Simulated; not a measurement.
# CH2ClNOSi: one molecule under many settings

Aim: run CH2ClNOSi under a spread of inputs, and see what each costs and gives.

The runs use an electronic-structure code, Gaussian basis; the settings change from run to run.

## (1) The geometry

The structure was relaxed beforehand with PBE0-D4 in a triple-zeta def2 set.

SMILES `O[Si]1(Cl)C=N1`, 7 atoms, charge 0, spin multiplicity 1.

Atoms are counted from 1 here; the program's logs count them from 0.

Bond lengths: O1–Si2 1.622 Å, O1–H6 0.960 Å, Si2–Cl3 2.014 Å, Si2–C4 1.750 Å, Si2–N5 1.745 Å, C4–N5 1.301 Å, C4–H7 1.093 Å. Angles: Si2–O1–H6 116.7°, O1–Si2–Cl3 106.1°, O1–Si2–C4 127.4°, O1–Si2–N5 122.4°, Cl3–Si2–C4 124.0°, Cl3–Si2–N5 120.4°, C4–Si2–N5 43.7°, Si2–C4–N5 67.9°, Si2–C4–H7 165.3°, N5–C4–H7 126.8°, Si2–N5–C4 68.3°.

Geometry (Å):

```mol
CH2ClNOSi
  3D, bonds by distance, orders not assigned

  7  7  0  0  0  0  0  0  0  0999 V2000
   -0.7953   -0.2565    1.5544 O   0  0
    0.2716   -0.2877    0.3326 Si  0  0
    1.9310   -1.1669    1.0606 Cl  0  0
    0.2324    0.6621   -1.1364 C   0  0
   -0.2112   -0.5463   -1.3240 N   0  0
   -1.6742    0.0725    1.3517 H   0  0
    0.3070    1.4549   -1.8844 H   0  0
  1  2  8  0
  2  3  8  0
  2  4  8  0
  4  5  8  0
  1  6  8  0
  4  7  8  0
  2  5  8  0
M  END
```

## (2) wB97X-V/aug-cc-pVTZ

Set apart from the defaults: unrestricted orbitals.

Contents of in.yaml:

```yaml
crystal:
  periodic: [false, false, false]
  atoms:
    - {symbol: O, position_ang: [-0.795318, -0.256535, 1.554380]}
    - {symbol: Si, position_ang: [0.271555, -0.287664, 0.332575]}
    - {symbol: Cl, position_ang: [1.930954, -1.166885, 1.060579]}
    - {symbol: C, position_ang: [0.232427, 0.662128, -1.136354]}
    - {symbol: N, position_ang: [-0.211201, -0.546304, -1.324016]}
    - {symbol: H, position_ang: [-1.674215, 0.072476, 1.351688]}
    - {symbol: H, position_ang: [0.307000, 1.454884, -1.884449]}
basis:
  gaussian: {orbitals: aug-cc-pVTZ}
magnetization: {spin_polarized: true, initial_magnetization: 0}
hamiltonian: {xc: {name: wB97X-V}}
output: {forces: true}
```

On the command line:

```sh
$ dft run in.yaml --threads 2 --pin off --events-out ev --progress --plain --max-ram 4352MiB
```

What it wrote, cut to the lines that bear on the results:

```text
Functional definition: wB97X-V
  name "wB97X-V"
  cite "Mardirossian & Head-Gordon, Phys. Chem. Chem. Phys. 16, 9904 (2014) doi:10.1039/C3CP54374A"
  cite "Becke, J. Chem. Phys. 107, 8554 (1997) doi:10.1063/1.475007"
  cite "Vydrov & Van Voorhis, J. Chem. Phys. 133, 244103 (2010) doi:10.1063/1.3521275"
[...]
      + integral(e_c_pw_opposite_spin*poly(b97_u_opposite, cos0, cos1)) + vv10(b, c)
1448 factors; their error is unknown
411 factors; integrals over basis functions are off by at most 2.6e-5 eV
[...]
mean field -25005.89838313 eV, -918.9498159735 hartree, gradient 6.0e-5 eV, S^2 0.000000; 0 other end points of the search recorded, 0 dependent functions left out
[...]
reference -25005.89838027 eV, -918.9498158683 hartree; 27, 27 occupied and 257, 257 virtual orbitals, 1448 factors
Total energy: -25005.89838027 eV, -918.9498158683 hartree
Atom 0 at    -0.795318    -0.256535     1.554380 Å, force    -0.230466     0.015042     0.257675 eV/Å
Atom 1 at     0.271555    -0.287664     0.332575 Å, force     0.105388    -0.027502    -0.147884 eV/Å
Atom 2 at     1.930954    -1.166885     1.060579 Å, force     0.171556    -0.087695     0.086274 eV/Å
Atom 3 at     0.232427     0.662128    -1.136354 Å, force     0.056254     0.283005    -0.144972 eV/Å
Atom 4 at    -0.211201    -0.546304    -1.324016 Å, force    -0.069024    -0.139201    -0.103316 eV/Å
Atom 5 at    -1.674215     0.072476     1.351688 Å, force    -0.023706     0.002877     0.026547 eV/Å
Atom 6 at     0.307000     1.454884    -1.884449 Å, force    -0.010001    -0.046526     0.025676 eV/Å
Dipole moment:    -0.205890     0.426720     0.100043 e Å
```

It took 29 s on 2 threads of Intel Xeon Platinum 8488C, shared host; peak memory 1.1 GiB.

Largest force 0.346 eV/Å, dipole 2.33 D, ⟨S²⟩ 0.000.

## (3) r2SCAN50/aug-cc-pVDZ

Options: the search for lower states set to full.

in.yaml, as its differences from that of step 2:

```diff
@@ -11,5 +11,5 @@
 basis:
-  gaussian: {orbitals: aug-cc-pVTZ}
-magnetization: {spin_polarized: true, initial_magnetization: 0}
-hamiltonian: {xc: {name: wB97X-V}}
+  gaussian: {orbitals: aug-cc-pVDZ}
+hamiltonian: {xc: {name: r2SCAN50}}
+scf: {lower_state_search: full}
 output: {forces: true}
```

Same command.

What it wrote, cut to the lines that bear on the results:

```text
Functional definition: r2SCAN50
  name "r2SCAN50"
  cite "Bursch, Neugebauer, Ehlert & Grimme, J. Chem. Phys. 156, 134105 (2022) doi:10.1063/5.0086040"
  cite "Furness, Kaplan, Ning, Perdew & Sun, J. Phys. Chem. Lett. 11, 8208 (2020) doi:10.1021/acs.jpclett.0c02405"
  cite "Furness, Kaplan, Ning, Perdew & Sun, J. Phys. Chem. Lett. 11, 9248 (2020) doi:10.1021/acs.jpclett.0c03077"
  parent r2scan
[...]
1401 factors; integrals over basis functions are off by at most 7.0e-4 eV
[...]
mean field -25002.70307468 eV, -918.8323905536 hartree, gradient 6.1e-5 eV, S^2 0.000000; 0 other end points of the search recorded, 0 dependent functions left out
[...]
reference -25002.70309081 eV, -918.8323911466 hartree; 27, 27 occupied and 114, 114 virtual orbitals, 1401 factors
Total energy: -25002.70309081 eV, -918.8323911466 hartree
Atom 0 at    -0.795318    -0.256535     1.554380 Å, force    -0.909462     0.189827     0.454791 eV/Å
Atom 1 at     0.271555    -0.287664     0.332575 Å, force     0.268243     0.058040    -0.382981 eV/Å
Atom 2 at     1.930954    -1.166885     1.060579 Å, force     0.213473    -0.106885     0.119581 eV/Å
Atom 3 at     0.232427     0.662128    -1.136354 Å, force    -0.113460    -0.194529    -0.207257 eV/Å
Atom 4 at    -0.211201    -0.546304    -1.324016 Å, force     0.071899     0.329685    -0.165365 eV/Å
Atom 5 at    -1.674215     0.072476     1.351688 Å, force     0.481385    -0.177257     0.100154 eV/Å
Atom 6 at     0.307000     1.454884    -1.884449 Å, force    -0.012078    -0.098882     0.081077 eV/Å
Dipole moment:    -0.218662     0.443806     0.076008 e Å
```

Run time: 5.5 s. Hardware: 2 threads of Intel Xeon Platinum 8488C, shared host; peak memory 0.41 GiB.

Largest force 1.034 eV/Å, dipole 2.40 D.

## (4) MP2/aug-pcseg-2

Set apart from the defaults: charge +1, multiplicity 2, a point charge of 2.00 e beside it, correlated electrons set to all, the search for lower states set to off.

in.yaml, as its differences from that of step 3:

```diff
@@ -11,5 +11,7 @@
 basis:
-  gaussian: {orbitals: aug-cc-pVDZ}
-hamiltonian: {xc: {name: r2SCAN50}}
-scf: {lower_state_search: full}
-output: {forces: true}
+  gaussian: {orbitals: aug-pcseg-2, point_charges: [{charge: 2.00, position_ang: [6.772, -0.982, -0.680]}]}
+total_charge: 1
+magnetization: {spin_polarized: true, initial_magnetization: 1}
+hamiltonian: {xc: {name: HF}}
+correlation: {method: mp2, electrons: all}
+scf: {lower_state_search: off}
```

The command is unchanged.

What it wrote, cut to the lines that bear on the results:

```text
Functional definition: HF
  name "HF"
  cite "Fock, Z. Phys. 61, 126 (1930) doi:10.1007/BF01340294"
  parent pbe
[...]
1810 factors; integrals over basis functions are off by at most 9.5e-4 eV
[...]
mean field -24938.32666760 eV, -916.4666012294 hartree, gradient 3.8e-6 eV, S^2 0.851049; 0 other end points of the search recorded, 0 dependent functions left out
reference -24938.32666760 eV, -916.4666012294 hartree; 27, 26 occupied and 257, 258 virtual orbitals, 1810 factors
second order -26.59646863 eV of doubles, -0.00000000 eV of singles
Total energy: -24964.92313623 eV, -917.4440034237 hartree
Checks for a lower state left out: stability, starts, cluster_reference, orbital_swaps, neighbouring_geometries, increment
```

Wall time 15 s (2 threads of Intel Xeon Platinum 8488C, shared host); peak memory 0.98 GiB.

⟨S²⟩ 0.851. The spin excess of 0.10 shows a contaminated determinant.

## (5) r2SCANh/6-31G

Options: multiplicity 3, atoms shaken by 0.03 Å, D3(BJ) dispersion.

Contents of in.yaml:

```yaml
crystal:
  periodic: [false, false, false]
  atoms:
    - {symbol: O, position_ang: [-0.776818, -0.261365, 1.577230]}
    - {symbol: Si, position_ang: [0.270782, -0.276080, 0.303574]}
    - {symbol: Cl, position_ang: [1.948007, -1.143583, 1.049357]}
    - {symbol: C, position_ang: [0.229868, 0.687094, -1.131904]}
    - {symbol: N, position_ang: [-0.249694, -0.544619, -1.332997]}
    - {symbol: H, position_ang: [-1.678672, 0.078148, 1.469718]}
    - {symbol: H, position_ang: [0.233258, 1.470089, -1.883887]}
basis:
  gaussian: {orbitals: 6-31G}
magnetization: {spin_polarized: true, initial_magnetization: 2}
hamiltonian: {xc: {name: r2SCANh}, dispersion: d3bj}
```

Launched as before.

What it wrote, cut to the lines that bear on the results:

```text
Warning: the engine holds no damping parameters fitted to this dispersion correction and functional, so the run takes those fitted to r2scanh beside the three-body term, which d3bj leaves out (hamiltonian.dispersion, under Limitations)
Functional definition: r2SCANh
  name "r2SCANh"
  cite "Bursch, Neugebauer, Ehlert & Grimme, J. Chem. Phys. 156, 134105 (2022) doi:10.1063/5.0086040"
  cite "Furness, Kaplan, Ning, Perdew & Sun, J. Phys. Chem. Lett. 11, 8208 (2020) doi:10.1021/acs.jpclett.0c02405"
  cite "Furness, Kaplan, Ning, Perdew & Sun, J. Phys. Chem. Lett. 11, 9248 (2020) doi:10.1021/acs.jpclett.0c03077"
  parent r2scan
[...]
678 factors; integrals over basis functions are off by at most 2.6e-4 eV
[...]
mean field -24994.97682481 eV, -918.5484561080 hartree, gradient 3.1e-5 eV, S^2 2.013182; 0 other end points of the search recorded, 0 dependent functions left out
reference -24994.97683387 eV, -918.5484564409 hartree; 28, 26 occupied and 29, 31 virtual orbitals, 678 factors
Total energy: -24995.02730567 eV, -918.5503112452 hartree
```

Wall time 2.7 s (2 threads of Intel Xeon Platinum 8488C, shared host).

⟨S²⟩ 2.013.

## (6) revPBE0/cc-pVTZ-DK

Set apart from the defaults: D4 dispersion, high accuracy.

Contents of in.yaml:

```yaml
crystal:
  periodic: [false, false, false]
  atoms:
    - {symbol: O, position_ang: [-0.795318, -0.256535, 1.554380]}
    - {symbol: Si, position_ang: [0.271555, -0.287664, 0.332575]}
    - {symbol: Cl, position_ang: [1.930954, -1.166885, 1.060579]}
    - {symbol: C, position_ang: [0.232427, 0.662128, -1.136354]}
    - {symbol: N, position_ang: [-0.211201, -0.546304, -1.324016]}
    - {symbol: H, position_ang: [-1.674215, 0.072476, 1.351688]}
    - {symbol: H, position_ang: [0.307000, 1.454884, -1.884449]}
basis:
  gaussian: {orbitals: cc-pVTZ-DK}
hamiltonian: {xc: {name: revPBE0}, dispersion: d4}
accuracy: high
```

The command is unchanged.

What it wrote, cut to the lines that bear on the results:

```text
Functional definition: revPBE0
  name "revPBE0"
  cite "Zhang & Yang, Phys. Rev. Lett. 80, 890 (1998) doi:10.1103/PhysRevLett.80.890"
  cite "Adamo & Barone, J. Chem. Phys. 110, 6158 (1999) doi:10.1063/1.478522"
  cite "Perdew, Burke & Ernzerhof, Phys. Rev. Lett. 77, 3865 (1996) doi:10.1103/PhysRevLett.77.3865"
[...]
3175 factors; integrals over basis functions are off by at most 3.7e-9 eV
[...]
mean field -25062.35087924 eV, -921.0244069405 hartree, gradient 6.0e-8 eV, S^2 0.000000; 0 other end points of the search recorded, 0 dependent functions left out
reference -25062.35088233 eV, -921.0244070540 hartree; 27, 27 occupied and 159, 159 virtual orbitals, 3175 factors
Total energy: -25062.79959013 eV, -921.0408967617 hartree
Relativity: scalar
```

Run time: 10 s. Hardware: 2 threads of Intel Xeon Platinum 8488C, shared host; peak memory 0.96 GiB.

## (7) BHLYP/def2-TZVPD

This run has multiplicity 3, a point charge of 0.50 e beside it, D4 dispersion.

in.yaml, as its differences from that of step 6:

```diff
@@ -11,4 +11,4 @@
 basis:
-  gaussian: {orbitals: cc-pVTZ-DK}
-hamiltonian: {xc: {name: revPBE0}, dispersion: d4}
-accuracy: high
+  gaussian: {orbitals: def2-TZVPD, point_charges: [{charge: 0.50, position_ang: [6.270, 0.845, 0.564]}]}
+magnetization: {spin_polarized: true, initial_magnetization: 2}
+hamiltonian: {xc: {name: BHLYP}, dispersion: d4}
```

The command is unchanged.

What it wrote:

```text
Functional definition: BHLYP
  name "BHLYP"
  cite "Becke, J. Chem. Phys. 98, 1372 (1993) doi:10.1063/1.464304"
  cite "Becke, Phys. Rev. A 38, 3098 (1988) doi:10.1103/PhysRevA.38.3098"
  cite "Lee, Yang & Parr, Phys. Rev. B 37, 785 (1988) doi:10.1103/PhysRevB.37.785"
  parameter a = 0.5
  exchange = (1 - a)*b88_x + a*exact_x
  correlation = lyp_c
1372 factors; their error is unknown
mean field evaluation 1: about -24997.9920 eV, gradient 4.3e1 eV
mean field evaluation 2: about -24995.8012 eV, gradient 4.9e1 eV
mean field evaluation 4: about -25005.0498 eV, gradient 3.2e0 eV
mean field evaluation 8: about -25005.1015 eV, gradient 1.9e-1 eV
mean field evaluation 16: about -25005.2087 eV, gradient 1.3e-3 eV
mean field -25005.20871448 eV, -918.9244711179 hartree, gradient 2.7e-5 eV, S^2 2.016998; 0 other end points of the search recorded, 0 dependent functions left out
reference -25005.20890951 eV, -918.9244782851 hartree; 28, 26 occupied and 193, 195 virtual orbitals, 1372 factors
Total energy: -25005.45452304 eV, -918.9335044159 hartree
```

Run time: 9 s. Hardware: 2 threads of Intel Xeon Platinum 8488C, shared host; peak memory 0.78 GiB.

⟨S²⟩ 2.017.

## (8) LC-wPBE/pcseg-2

in.yaml, as its differences from that of step 7:

```diff
@@ -11,4 +11,4 @@
 basis:
-  gaussian: {orbitals: def2-TZVPD, point_charges: [{charge: 0.50, position_ang: [6.270, 0.845, 0.564]}]}
-magnetization: {spin_polarized: true, initial_magnetization: 2}
-hamiltonian: {xc: {name: BHLYP}, dispersion: d4}
+  gaussian: {orbitals: pcseg-2}
+hamiltonian: {xc: {name: LC-wPBE}}
+output: {forces: true}
```

Launched as before.

What it wrote, cut to the lines that bear on the results:

```text
Functional definition: LC-wPBE
  name "LC-wPBE"
  cite "Vydrov & Scuseria, J. Chem. Phys. 125, 234109 (2006) doi:10.1063/1.2409292"
  cite "Heyd & Scuseria, J. Chem. Phys. 120, 7274 (2004) doi:10.1063/1.1668634"
  cite "Ernzerhof & Perdew, J. Chem. Phys. 109, 3313 (1998) doi:10.1063/1.476928"
  cite "Perdew, Burke & Ernzerhof, Phys. Rev. Lett. 77, 3865 (1996) doi:10.1103/PhysRevLett.77.3865"
  parent pbe
[...]
1098 factors; their error is unknown
286 factors; integrals over basis functions are off by at most 9.5e-5 eV
[...]
mean field -25001.91197758 eV, -918.8033182715 hartree, gradient 3.0e-5 eV, S^2 0.000000; 0 other end points of the search recorded, 0 dependent functions left out
[...]
reference -25001.91197759 eV, -918.8033182717 hartree; 27, 27 occupied and 159, 159 virtual orbitals, 1098 factors
Total energy: -25001.91197759 eV, -918.8033182717 hartree
Atom 0 at    -0.795318    -0.256535     1.554380 Å, force    -0.005030     0.082467    -0.217373 eV/Å
Atom 1 at     0.271555    -0.287664     0.332575 Å, force     0.031262    -0.109036    -0.290197 eV/Å
Atom 2 at     1.930954    -1.166885     1.060579 Å, force    -0.186872     0.123709    -0.096780 eV/Å
Atom 3 at     0.232427     0.662128    -1.136354 Å, force    -0.076582    -0.263901     0.101551 eV/Å
Atom 4 at    -0.211201    -0.546304    -1.324016 Å, force     0.182844     0.312648     0.344408 eV/Å
Atom 5 at    -1.674215     0.072476     1.351688 Å, force     0.065715    -0.038615     0.074283 eV/Å
Atom 6 at     0.307000     1.454884    -1.884449 Å, force    -0.011339    -0.107272     0.084108 eV/Å
Dipole moment:    -0.229346     0.458163     0.087000 e Å
```

It took 3 s on 2 threads of Intel Xeon Platinum 8488C, shared host; peak memory 0.28 GiB.

Largest force 0.500 eV/Å, dipole 2.50 D.

## (9) BLYP/aug-cc-pVTZ

This run has D4 dispersion.

in.yaml, as its differences from that of step 8:

```diff
@@ -11,4 +11,4 @@
 basis:
-  gaussian: {orbitals: pcseg-2}
-hamiltonian: {xc: {name: LC-wPBE}}
+  gaussian: {orbitals: aug-cc-pVTZ}
+hamiltonian: {xc: {name: BLYP}, dispersion: d4}
 output: {forces: true}
```

Launched as before.

What it wrote, cut to the lines that bear on the results:

```text
Functional definition: BLYP
  name "BLYP"
  cite "Becke, Phys. Rev. A 38, 3098 (1988) doi:10.1103/PhysRevA.38.3098"
  cite "Lee, Yang & Parr, Phys. Rev. B 37, 785 (1988) doi:10.1103/PhysRevB.37.785"
[...]
1427 factors; their error is unknown
[...]
mean field -25009.31544035 eV, -919.0753905099 hartree, gradient 3.4e-5 eV, S^2 0.000000; 0 other end points of the search recorded, 0 dependent functions left out
[...]
reference -25009.31582683 eV, -919.0754047130 hartree; 27, 27 occupied and 257, 257 virtual orbitals, 1427 factors
Total energy: -25009.73445386 eV, -919.0907889724 hartree
Atom 0 at    -0.795318    -0.256535     1.554380 Å, force    -0.247871    -0.152809     0.826518 eV/Å
Atom 1 at     0.271555    -0.287664     0.332575 Å, force     0.349599     0.117883     0.147197 eV/Å
Atom 2 at     1.930954    -1.166885     1.060579 Å, force     0.617420    -0.344926     0.261743 eV/Å
Atom 3 at     0.232427     0.662128    -1.136354 Å, force     0.197557     0.816430    -0.329829 eV/Å
Atom 4 at    -0.211201    -0.546304    -1.324016 Å, force    -0.426165    -0.748280    -0.748126 eV/Å
Atom 5 at    -1.674215     0.072476     1.351688 Å, force    -0.503979     0.172513    -0.049455 eV/Å
Atom 6 at     0.307000     1.454884    -1.884449 Å, force     0.013439     0.139188    -0.108049 eV/Å
Dipole moment:    -0.203327     0.398327     0.093801 e Å
```

Wall time 4.7 s (2 threads of Intel Xeon Platinum 8488C, shared host); peak memory 0.45 GiB.

Largest force 1.141 eV/Å, dipole 2.19 D.

## (10) B3LYP/6-31G*

Set apart from the defaults: D4 dispersion.

in.yaml, as its differences from that of step 9:

```diff
@@ -11,4 +11,3 @@
 basis:
-  gaussian: {orbitals: aug-cc-pVTZ}
-hamiltonian: {xc: {name: BLYP}, dispersion: d4}
-output: {forces: true}
+  gaussian: {orbitals: "6-31G*"}
+hamiltonian: {xc: {name: B3LYP}, dispersion: d4}
```

Same command.

What it wrote, cut to the lines that bear on the results:

```text
Functional definition: B3LYP
  name "B3LYP"
  cite "Stephens, Devlin, Chabalowski & Frisch, J. Phys. Chem. 98, 11623 (1994) doi:10.1021/j100096a001"
  cite "Becke, Phys. Rev. A 38, 3098 (1988) doi:10.1103/PhysRevA.38.3098"
  cite "Lee, Yang & Parr, Phys. Rev. B 37, 785 (1988) doi:10.1103/PhysRevB.37.785"
  cite "Vosko, Wilk & Nusair, Can. J. Phys. 58, 1200 (1980) doi:10.1139/p80-159"
[...]
798 factors; integrals over basis functions are off by at most 1.1e-3 eV
[...]
mean field -25007.17724724 eV, -918.9968133627 hartree, gradient 4.7e-6 eV, S^2 0.000000; 0 other end points of the search recorded, 0 dependent functions left out
reference -25007.17746718 eV, -918.9968214452 hartree; 27, 27 occupied and 60, 60 virtual orbitals, 798 factors
Total energy: -25007.48743703 eV, -919.0082126271 hartree
```

Run time: 1.2 s. Hardware: 2 threads of Intel Xeon Platinum 8488C, shared host.

## (11) All runs side by side

```csv
level,charge,multiplicity,geometry,functions,energy (eV),time
wB97X-V/aug-cc-pVTZ,0,1,relaxed,284,-25005.898,29 s
r2SCAN50/aug-cc-pVDZ,0,1,relaxed,141,-25002.703,5.5 s
MP2/aug-pcseg-2,1,2,"relaxed, point charge",284,-24964.923,15 s
r2SCANh/6-31G,0,3,shaken,57,-24995.027,2.7 s
revPBE0/cc-pVTZ-DK,0,1,relaxed,186,-25062.800,10 s
BHLYP/def2-TZVPD,0,3,"relaxed, point charge",221,-25005.455,9 s
LC-wPBE/pcseg-2,0,1,relaxed,186,-25001.912,3 s
BLYP/aug-cc-pVTZ,0,1,relaxed,284,-25009.734,4.7 s
B3LYP/6-31G*,0,1,relaxed,87,-25007.487,1.2 s
```

## (12) Summary of results

| quantity | value |
| --- | --- |
| runs | 9 |
| quickest | B3LYP/6-31G*, 1.2 s |
| slowest | wB97X-V/aug-cc-pVTZ, 29 s |
| spread of total energies, same state and geometry | 60.9 eV |
| dipole, same state and geometry | 2.19 to 2.50 D |

In words: wB97X-V/aug-cc-pVTZ took 24 times as long as B3LYP/6-31G*. The jobs differ in tasks and options as well as level. The totals spread over 61 eV; they can't be compared across methods or bases. Some of these runs are scalar-relativistic and others not, which shifts the totals of all-electron atoms past neon by eV; core potentials, where a basis has them, take the core out of the total altogether. At the PBE0-D4/def2-TZVP geometry and in the same state, runs without warnings or point charges leave forces up to 1.14 eV/Å (BLYP/aug-cc-pVTZ). At that geometry and state the dipole changes by 14 % between the lowest and highest value.
